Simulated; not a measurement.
# CH5BrInN: single points with varied inputs

Aim: run CH5BrInN under a spread of inputs, and see what each costs and gives.

Program: an electronic-structure code, Gaussian basis. Level of theory: the settings change from run to run. These are calculated values, not measurements.

## 1. The geometry

An earlier PBE0-D4 in a triple-zeta def2 set relaxation fixed the geometry. In takes a core potential in def2 sets; no spin-orbit term is included.

SMILES `[CH3][In]([NH2])[Br]`, 9 atoms, charge 0, spin multiplicity 1.

Atoms are counted from 1 here; the program's logs count them from 0.

Bond lengths: C1–In2 2.128 Å, C1–H5 1.090 Å, C1–H6 1.090 Å, C1–H7 1.089 Å, In2–N3 2.004 Å, In2–Br4 2.493 Å, N3–H8 1.008 Å, N3–H9 1.009 Å. Angles: In2–C1–H5 108.8°, In2–C1–H6 108.9°, In2–C1–H7 111.0°, H5–C1–H6 108.7°, H5–C1–H7 109.7°, H6–C1–H7 109.7°, C1–In2–N3 132.2°, C1–In2–Br4 118.3°, N3–In2–Br4 109.2°, In2–N3–H8 120.7°, In2–N3–H9 117.7°, H8–N3–H9 110.5°.

Geometry (Å):

```
C    -0.0332    1.4922   -0.9118
In   -0.3729   -0.3235    0.1447
N     0.8777   -1.6879    0.9136
Br   -2.7179   -1.1367    0.3749
H    -0.4840    1.4120   -1.9009
H    -0.5132    2.3098   -0.3737
H     1.0330    1.6933   -1.0084
H     1.8069   -1.4270    1.2051
H     0.4920   -2.3786    1.5394
```

## 2. rPW86-PBE/STO-3G

Options: high accuracy.

in.yaml

```yaml
crystal:
  periodic: [false, false, false]
  atoms:
    - {symbol: C, position_ang: [-0.033198, 1.492210, -0.911751]}
    - {symbol: In, position_ang: [-0.372928, -0.323481, 0.144671]}
    - {symbol: N, position_ang: [0.877696, -1.687939, 0.913565]}
    - {symbol: Br, position_ang: [-2.717884, -1.136661, 0.374932]}
    - {symbol: H, position_ang: [-0.484037, 1.411961, -1.900923]}
    - {symbol: H, position_ang: [-0.513249, 2.309786, -0.373735]}
    - {symbol: H, position_ang: [1.033037, 1.693270, -1.008401]}
    - {symbol: H, position_ang: [1.806911, -1.426964, 1.205102]}
    - {symbol: H, position_ang: [0.491951, -2.378580, 1.539441]}
basis:
  gaussian: {orbitals: STO-3G}
hamiltonian: {xc: {name: rPW86-PBE}}
accuracy: high
output: {forces: true}
```

On the command line:

```bash
dft run in.yaml --threads 4 --pin off --events-out ev --progress --plain --max-ram 10444MiB
```

The program printed, cut to the lines that bear on the results:

```text
Functional definition: rPW86-PBE
  name "rPW86-PBE"
  cite "Murray, Lee & Langreth, J. Chem. Theory Comput. 5, 2754 (2009) doi:10.1021/ct900365q"
  cite "Perdew, Burke & Ernzerhof, Phys. Rev. Lett. 77, 3865 (1996) doi:10.1103/PhysRevLett.77.3865"
  parent pbe
[...]
1089 factors; integrals over basis functions are off by at most 1.1e-8 eV
[...]
mean field -226608.56245212 eV, -8327.7110693151 hartree, gradient 6.4e-8 eV, S^2 0.000000; 0 other end points of the search recorded, 0 dependent functions left out
[...]
reference -226608.56246221 eV, -8327.7110696858 hartree; 51, 51 occupied and 9, 9 virtual orbitals, 1089 factors
Total energy: -226608.56246221 eV, -8327.7110696858 hartree
Atom 0 at    -0.033198     1.492210    -0.911751 Å, force    -0.532135    -2.370713     1.343235 eV/Å
Atom 1 at    -0.372928    -0.323481     0.144671 Å, force     1.213619    -0.900703     0.411630 eV/Å
Atom 2 at     0.877696    -1.687939     0.913565 Å, force    -3.451252     3.207089    -3.165403 eV/Å
Atom 3 at    -2.717884    -1.136661     0.374932 Å, force     1.039466     0.295897    -0.103861 eV/Å
Atom 4 at    -0.484037     1.411961    -1.900923 Å, force    -0.095756     0.217689    -0.535013 eV/Å
Atom 5 at    -0.513249     2.309786    -0.373735 Å, force    -0.113843     0.542689     0.080673 eV/Å
Atom 6 at     1.033037     1.693270    -1.008401 Å, force     0.431847     0.291689    -0.165511 eV/Å
Atom 7 at     1.806911    -1.426964     1.205102 Å, force     1.950893     0.265199     0.725106 eV/Å
Atom 8 at     0.491951    -2.378580     1.539441 Å, force    -0.442839    -1.548836     1.409144 eV/Å
Dipole moment:     0.554919     0.087369     0.174249 e Å
```

Run time: 2.8 s. Hardware: 4 threads of Intel Xeon 6975P-C, shared host.

Largest force 5.676 eV/Å, dipole 2.83 D.

## 3. PBEsol/def2-TZVPP

Set apart from the defaults: a point charge of 2.00 e beside it, D3(BJ) with three-body dispersion, high accuracy, the search for lower states set to off.

in.yaml: that of step 2 with these lines changed.

```diff
@@ -13,5 +13,5 @@
 basis:
-  gaussian: {orbitals: STO-3G}
-hamiltonian: {xc: {name: rPW86-PBE}}
+  gaussian: {orbitals: def2-TZVPP, point_charges: [{charge: 2.00, position_ang: [4.948, 0.725, -0.868]}]}
+hamiltonian: {xc: {name: PBEsol}, dispersion: d3bjatm}
 accuracy: high
-output: {forces: true}
+scf: {lower_state_search: off}
```

The command is unchanged.

The program printed, cut to the lines that bear on the results:

```text
Functional definition: PBEsol
  name "PBEsol"
  cite "Perdew et al., Phys. Rev. Lett. 100, 136406 (2008) doi:10.1103/PhysRevLett.100.136406"
  cite "Perdew, Burke & Ernzerhof, Phys. Rev. Lett. 77, 3865 (1996) doi:10.1103/PhysRevLett.77.3865"
  parent pbesol
[...]
4056 factors; integrals over basis functions are off by at most 4.9e-8 eV
[...]
mean field -77755.68643413 eV, -2857.4687717570 hartree, gradient 2.1e-8 eV, S^2 0.000000; 0 other end points of the search recorded, 0 dependent functions left out
reference -77755.68643963 eV, -2857.4687719591 hartree; 37, 37 occupied and 193, 193 virtual orbitals, 4056 factors
Total energy: -77755.77044671 eV, -2857.4718591624 hartree
Checks for a lower state left out: stability, starts, cluster_reference, orbital_swaps, neighbouring_geometries, increment
```

It took 4.7 s on 4 threads of Intel Xeon 6975P-C, shared host; peak memory 1 GiB.

## 4. revPBE0/STO-3G

Set apart from the defaults: charge -1, multiplicity 2, D4 dispersion.

in.yaml: that of step 3 with these lines changed.

```diff
@@ -13,5 +13,5 @@
 basis:
-  gaussian: {orbitals: def2-TZVPP, point_charges: [{charge: 2.00, position_ang: [4.948, 0.725, -0.868]}]}
-hamiltonian: {xc: {name: PBEsol}, dispersion: d3bjatm}
-accuracy: high
-scf: {lower_state_search: off}
+  gaussian: {orbitals: STO-3G}
+total_charge: -1
+magnetization: {spin_polarized: true, initial_magnetization: 1}
+hamiltonian: {xc: {name: revPBE0}, dispersion: d4}
```

Same command.

The program printed:

```text
Functional definition: revPBE0
  name "revPBE0"
  cite "Zhang & Yang, Phys. Rev. Lett. 80, 890 (1998) doi:10.1103/PhysRevLett.80.890"
  cite "Adamo & Barone, J. Chem. Phys. 110, 6158 (1999) doi:10.1063/1.478522"
  cite "Perdew, Burke & Ernzerhof, Phys. Rev. Lett. 77, 3865 (1996) doi:10.1103/PhysRevLett.77.3865"
  parameter a = 0.25
  parameter kappa = 1.245
  parameter beta = 0.06672455060314922
  exchange = (1 - a)*pbe_x(kappa = kappa, mu = beta*pi^2/3) + a*exact_x
  correlation = pbe_c(beta = beta)
753 factors; integrals over basis functions are off by at most 7.7e-5 eV
mean field evaluation 1: about -226541.8952 eV, gradient 8.7e0 eV
mean field evaluation 2: about -226542.1686 eV, gradient 7.3e0 eV
mean field evaluation 4: about -226542.5222 eV, gradient 2.2e-1 eV
mean field evaluation 8: about -226542.4995 eV, gradient 8.8e-3 eV
mean field -226542.49947739 eV, -8325.2832997729 hartree, gradient 5.7e-5 eV, S^2 0.756791; 0 other end points of the search recorded, 0 dependent functions left out
reference -226542.49949981 eV, -8325.2833005966 hartree; 52, 51 occupied and 8, 9 virtual orbitals, 753 factors
Total energy: -226542.93877944 eV, -8325.2994438252 hartree
```

It took 0.7 s on 4 threads of Intel Xeon 6975P-C, shared host.

⟨S²⟩ 0.757.

## 5. HSE06/def2-mTZVPP

in.yaml: that of step 4 with these lines changed.

```diff
@@ -13,5 +13,3 @@
 basis:
-  gaussian: {orbitals: STO-3G}
-total_charge: -1
-magnetization: {spin_polarized: true, initial_magnetization: 1}
-hamiltonian: {xc: {name: revPBE0}, dispersion: d4}
+  gaussian: {orbitals: def2-mTZVPP}
+hamiltonian: {xc: {name: HSE06}}
```

The command is unchanged.

The program printed, cut to the lines that bear on the results:

```text
Functional definition: HSE06
  name "HSE06"
  cite "Heyd, Scuseria & Ernzerhof, J. Chem. Phys. 118, 8207 (2003) doi:10.1063/1.1564060"
  cite "Krukau, Vydrov, Izmaylov & Scuseria, J. Chem. Phys. 125, 224106 (2006) doi:10.1063/1.2404663"
  cite "Heyd & Scuseria, J. Chem. Phys. 120, 7274 (2004) doi:10.1063/1.1668634"
  cite "Ernzerhof & Perdew, J. Chem. Phys. 109, 3313 (1998) doi:10.1063/1.476928"
  cite "Perdew, Burke & Ernzerhof, Phys. Rev. Lett. 77, 3865 (1996) doi:10.1103/PhysRevLett.77.3865"
  parent pbe
[...]
  # The whole range is PBE's own exchange, as in plane waves. The composition of these papers is wPBEh.
[...]
1461 factors; their error is unknown
93 factors; integrals over basis functions are off by at most 3.3e-7 eV
[...]
mean field -77820.25498473 eV, -2859.8416222256 hartree, gradient 3.9e-5 eV, S^2 0.000000; 0 other end points of the search recorded, 0 dependent functions left out
reference -77820.25503933 eV, -2859.8416242319 hartree; 37, 37 occupied and 103, 103 virtual orbitals, 1461 factors
Total energy: -77820.25503933 eV, -2859.8416242319 hartree
```

It took 1.1 s on 4 threads of Intel Xeon 6975P-C, shared host.

## 6. PBEsol/def2-TZVP

This run has atoms shaken by 0.15 Å, D4 dispersion.

in.yaml

```yaml
crystal:
  periodic: [false, false, false]
  atoms:
    - {symbol: C, position_ang: [-0.212479, 1.725918, -0.855326]}
    - {symbol: In, position_ang: [-0.505404, -0.331687, 0.180767]}
    - {symbol: N, position_ang: [1.099377, -1.571719, 1.151144]}
    - {symbol: Br, position_ang: [-2.710539, -1.268619, 0.258836]}
    - {symbol: H, position_ang: [-0.522467, 1.407824, -1.953083]}
    - {symbol: H, position_ang: [-0.420927, 2.476795, -0.376441]}
    - {symbol: H, position_ang: [1.101048, 1.819006, -0.885242]}
    - {symbol: H, position_ang: [1.981951, -1.083219, 1.225724]}
    - {symbol: H, position_ang: [0.493324, -2.771268, 1.710543]}
basis:
  gaussian: {orbitals: def2-TZVP}
hamiltonian: {xc: {name: PBEsol}, dispersion: d4}
output: {forces: true}
```

The command is unchanged.

The program printed, cut to the lines that bear on the results:

```text
Functional definition: PBEsol
  name "PBEsol"
  cite "Perdew et al., Phys. Rev. Lett. 100, 136406 (2008) doi:10.1103/PhysRevLett.100.136406"
  cite "Perdew, Burke & Ernzerhof, Phys. Rev. Lett. 77, 3865 (1996) doi:10.1103/PhysRevLett.77.3865"
  parent pbesol
[...]
1319 factors; their error is unknown
[...]
mean field -77751.24728345 eV, -2857.3056359786 hartree, gradient 1.1e-5 eV, S^2 0.000000; 0 other end points of the search recorded, 0 dependent functions left out
[...]
reference -77751.24734044 eV, -2857.3056380728 hartree; 37, 37 occupied and 153, 153 virtual orbitals, 1319 factors
Total energy: -77751.31315698 eV, -2857.3080567861 hartree
Atom 0 at    -0.212479     1.725918    -0.855326 Å, force     6.632909   -10.677510    -6.622995 eV/Å
Atom 1 at    -0.505404    -0.331687     0.180767 Å, force     2.707582     0.535491     0.749236 eV/Å
Atom 2 at     1.099377    -1.571719     1.151144 Å, force    -5.602193    -2.497246    -0.422631 eV/Å
Atom 3 at    -2.710539    -1.268619     0.258836 Å, force    -0.848436    -0.500903     0.032485 eV/Å
Atom 4 at    -0.522467     1.407824    -1.953083 Å, force     0.251666     1.380688     2.147878 eV/Å
Atom 5 at    -0.420927     2.476795    -0.376441 Å, force    -3.418344     8.368696     4.976060 eV/Å
Atom 6 at     1.101048     1.819006    -0.885242 Å, force    -3.503442    -0.489889    -0.098970 eV/Å
Atom 7 at     1.981951    -1.083219     1.225724 Å, force     0.693109    -0.739874     0.940341 eV/Å
Atom 8 at     0.493324    -2.771268     1.710543 Å, force     3.087149     4.620546    -1.701402 eV/Å
Dipole moment:     0.321389     0.240347    -0.055618 e Å
```

It took 1.1 s on 4 threads of Intel Xeon 6975P-C, shared host.

Largest force 14.208 eV/Å, dipole 1.95 D.

## 7. SVWN5/def2-SVPD

in.yaml

```yaml
crystal:
  periodic: [false, false, false]
  atoms:
    - {symbol: C, position_ang: [-0.033198, 1.492210, -0.911751]}
    - {symbol: In, position_ang: [-0.372928, -0.323481, 0.144671]}
    - {symbol: N, position_ang: [0.877696, -1.687939, 0.913565]}
    - {symbol: Br, position_ang: [-2.717884, -1.136661, 0.374932]}
    - {symbol: H, position_ang: [-0.484037, 1.411961, -1.900923]}
    - {symbol: H, position_ang: [-0.513249, 2.309786, -0.373735]}
    - {symbol: H, position_ang: [1.033037, 1.693270, -1.008401]}
    - {symbol: H, position_ang: [1.806911, -1.426964, 1.205102]}
    - {symbol: H, position_ang: [0.491951, -2.378580, 1.539441]}
basis:
  gaussian: {orbitals: def2-SVPD}
hamiltonian: {xc: {name: SVWN5}}
```

The command is unchanged.

The program printed:

```text
Functional definition: SVWN5
  name "SVWN5"
  cite "Dirac, Proc. Camb. Phil. Soc. 26, 376 (1930) doi:10.1017/S0305004100016108"
  cite "Slater, Phys. Rev. 81, 385 (1951) doi:10.1103/PhysRev.81.385"
  cite "Vosko, Wilk & Nusair, Can. J. Phys. 58, 1200 (1980) doi:10.1139/p80-159"
  exchange = slater_x
  correlation = vwn5_c
1456 factors; their error is unknown
mean field evaluation 1: about -77674.4853 eV, gradient 8.9e1 eV
mean field evaluation 2: about -77604.6897 eV, gradient 1.6e2 eV
mean field evaluation 4: about -77691.4476 eV, gradient 2.0e1 eV
mean field evaluation 8: about -77692.4778 eV, gradient 2.7e-1 eV
mean field evaluation 16: about -77692.4310 eV, gradient 2.3e-4 eV
mean field -77692.43095355 eV, -2855.1441757218 hartree, gradient 5.7e-5 eV, S^2 0.000000; 0 other end points of the search recorded, 0 dependent functions left out
reference -77692.43101019 eV, -2855.1441778033 hartree; 37, 37 occupied and 116, 116 virtual orbitals, 1456 factors
Total energy: -77692.43101019 eV, -2855.1441778033 hartree
```

Run time: 0.55 s. Hardware: 4 threads of Intel Xeon 6975P-C, shared host.

## 8. B2PLYP/def2-mTZVP

This run has unrestricted orbitals, atoms shaken by 0.03 Å.

in.yaml

```yaml
crystal:
  periodic: [false, false, false]
  atoms:
    - {symbol: C, position_ang: [0.032536, 1.533679, -0.868506]}
    - {symbol: In, position_ang: [-0.406313, -0.298867, 0.132198]}
    - {symbol: N, position_ang: [0.885101, -1.683549, 0.931454]}
    - {symbol: Br, position_ang: [-2.705554, -1.186325, 0.423157]}
    - {symbol: H, position_ang: [-0.503888, 1.427070, -1.937949]}
    - {symbol: H, position_ang: [-0.457822, 2.351196, -0.375538]}
    - {symbol: H, position_ang: [1.007099, 1.676006, -1.041417]}
    - {symbol: H, position_ang: [1.811728, -1.390304, 1.184278]}
    - {symbol: H, position_ang: [0.567991, -2.372566, 1.603767]}
basis:
  gaussian: {orbitals: def2-mTZVP}
magnetization: {spin_polarized: true, initial_magnetization: 0}
hamiltonian: {xc: {name: B2PLYP}}
output: {forces: true}
```

Same command.

The program printed, cut to the lines that bear on the results:

```text
Functional definition: B2PLYP
  name "B2PLYP"
  cite "Grimme, J. Chem. Phys. 124, 034108 (2006) doi:10.1063/1.2148954"
  cite "Becke, Phys. Rev. A 38, 3098 (1988) doi:10.1103/PhysRevA.38.3098"
  cite "Lee, Yang & Parr, Phys. Rev. B 37, 785 (1988) doi:10.1103/PhysRevB.37.785"
[...]
1265 factors; integrals over basis functions are off by at most 1.0e-3 eV
[...]
mean field -77803.93252545 eV, -2859.2417829108 hartree, gradient 9.0e-6 eV, S^2 0.000000; 0 other end points of the search recorded, 0 dependent functions left out
15 core orbitals not correlated: weight in the atoms' cores, before any rotation towards them, 1.000 or more for the frozen orbitals, at most 0.000 for the correlated occupied ones
reference -77803.93271015 eV, -2859.2417896985 hartree; 22, 22 occupied and 88, 88 virtual orbitals, 1265 factors
second order -21.98031979 eV of doubles, -0.00000000 eV of singles
[...]
Total energy: -77809.86739650 eV, -2859.4598853989 hartree
Atom 0 at     0.032536     1.533679    -0.868506 Å, force    -4.911215    -1.241481    -2.370973 eV/Å
Atom 1 at    -0.406313    -0.298867     0.132198 Å, force     0.598678    -0.444067     0.502436 eV/Å
Atom 2 at     0.885101    -1.683549     0.931454 Å, force    -0.379757     0.168832    -0.182471 eV/Å
Atom 3 at    -2.705554    -1.186325     0.423157 Å, force    -0.353665    -0.058535    -0.021622 eV/Å
Atom 4 at    -0.503888     1.427070    -1.937949 Å, force     1.173417     0.314895     2.303672 eV/Å
Atom 5 at    -0.457822     2.351196    -0.375538 Å, force     0.000987     0.413592     0.255049 eV/Å
Atom 6 at     1.007099     1.676006    -1.041417 Å, force     3.657651     0.656638    -0.414673 eV/Å
Atom 7 at     1.811728    -1.390304     1.184278 Å, force     0.401736     0.138987     0.041979 eV/Å
Atom 8 at     0.567991    -2.372566     1.603767 Å, force    -0.187832     0.051139    -0.113397 eV/Å
Dipole moment:     0.576664     0.430491     0.001503 e Å
```

Run time: 5.5 s. Hardware: 4 threads of Intel Xeon 6975P-C, shared host; peak memory 0.87 GiB.

Largest force 5.593 eV/Å, dipole 3.46 D, ⟨S²⟩ 0.000.

## 9. MP2/def2-TZVPP

This run has charge +1, multiplicity 2, restricted open-shell orbitals, atoms shaken by 0.08 Å, correlated electrons set to all.

in.yaml

```yaml
crystal:
  periodic: [false, false, false]
  atoms:
    - {symbol: C, position_ang: [0.006915, 1.592285, -1.143693]}
    - {symbol: In, position_ang: [-0.363522, -0.352982, 0.110980]}
    - {symbol: N, position_ang: [0.801171, -1.643879, 0.773959]}
    - {symbol: Br, position_ang: [-2.829129, -1.100701, 0.442812]}
    - {symbol: H, position_ang: [-0.594869, 1.576663, -1.929886]}
    - {symbol: H, position_ang: [-0.377934, 2.216557, -0.252179]}
    - {symbol: H, position_ang: [1.082761, 1.614293, -0.914227]}
    - {symbol: H, position_ang: [1.802388, -1.602220, 1.176370]}
    - {symbol: H, position_ang: [0.442648, -2.320098, 1.509587]}
basis:
  gaussian: {orbitals: def2-TZVPP}
total_charge: 1
magnetization: {spin_polarized: false, initial_magnetization: 1}
hamiltonian: {xc: {name: HF}}
correlation: {method: mp2, electrons: all}
```

Launched as before.

The program printed, cut to the lines that bear on the results:

```text
Functional definition: HF
  name "HF"
  cite "Fock, Z. Phys. 61, 126 (1930) doi:10.1007/BF01340294"
  parent pbe
[...]
1565 factors; integrals over basis functions are off by at most 1.1e-3 eV
[...]
mean field -77731.76454336 eV, -2856.5896584861 hartree, gradient 9.9e-6 eV, S^2 0.750000; 6 other end points of the search recorded, 0 dependent functions left out
[...]
reference -77731.76454336 eV, -2856.5896584861 hartree; 37, 36 occupied and 193, 194 virtual orbitals, 1565 factors
second order -29.75831586 eV of doubles, -0.06457791 eV of singles
Total energy: -77761.58743714 eV, -2857.6856296178 hartree
```

It took 32 s on 4 threads of Intel Xeon 6975P-C, shared host; peak memory 0.85 GiB.

## 10. The runs in one table

```csv
level,charge,multiplicity,geometry,functions,energy (eV),time
rPW86-PBE/STO-3G,0,1,relaxed,60,-226608.562,2.8 s
PBEsol/def2-TZVPP,0,1,"relaxed, point charge",230,-77755.770,4.7 s
revPBE0/STO-3G,-1,2,relaxed,60,-226542.939,0.7 s
HSE06/def2-mTZVPP,0,1,relaxed,140,-77820.255,1.1 s
PBEsol/def2-TZVP,0,1,shaken,190,-77751.313,1.1 s
SVWN5/def2-SVPD,0,1,relaxed,153,-77692.431,0.55 s
B2PLYP/def2-mTZVP,0,1,shaken,125,-77809.867,5.5 s
MP2/def2-TZVPP,1,2,shaken,230,-77761.587,32 s
```

## 11. Outcome

| quantity | value |
| --- | --- |
| runs | 8 |
| quickest | SVWN5/def2-SVPD, 0.55 s |
| slowest | MP2/def2-TZVPP, 32 s |
| spread of total energies, same state and geometry | 148916.1 eV |

**Reading.** Run time spans a factor of 57, from SVWN5/def2-SVPD to MP2/def2-TZVPP. The jobs differ in tasks and options as well as level. The totals spread over 148916 eV; they can't be compared across methods or bases. At the PBE0-D4/def2-TZVP geometry and in the same state, runs without warnings or point charges leave forces up to 5.68 eV/Å (rPW86-PBE/STO-3G), against 14.2 eV/Å where the atoms were moved.
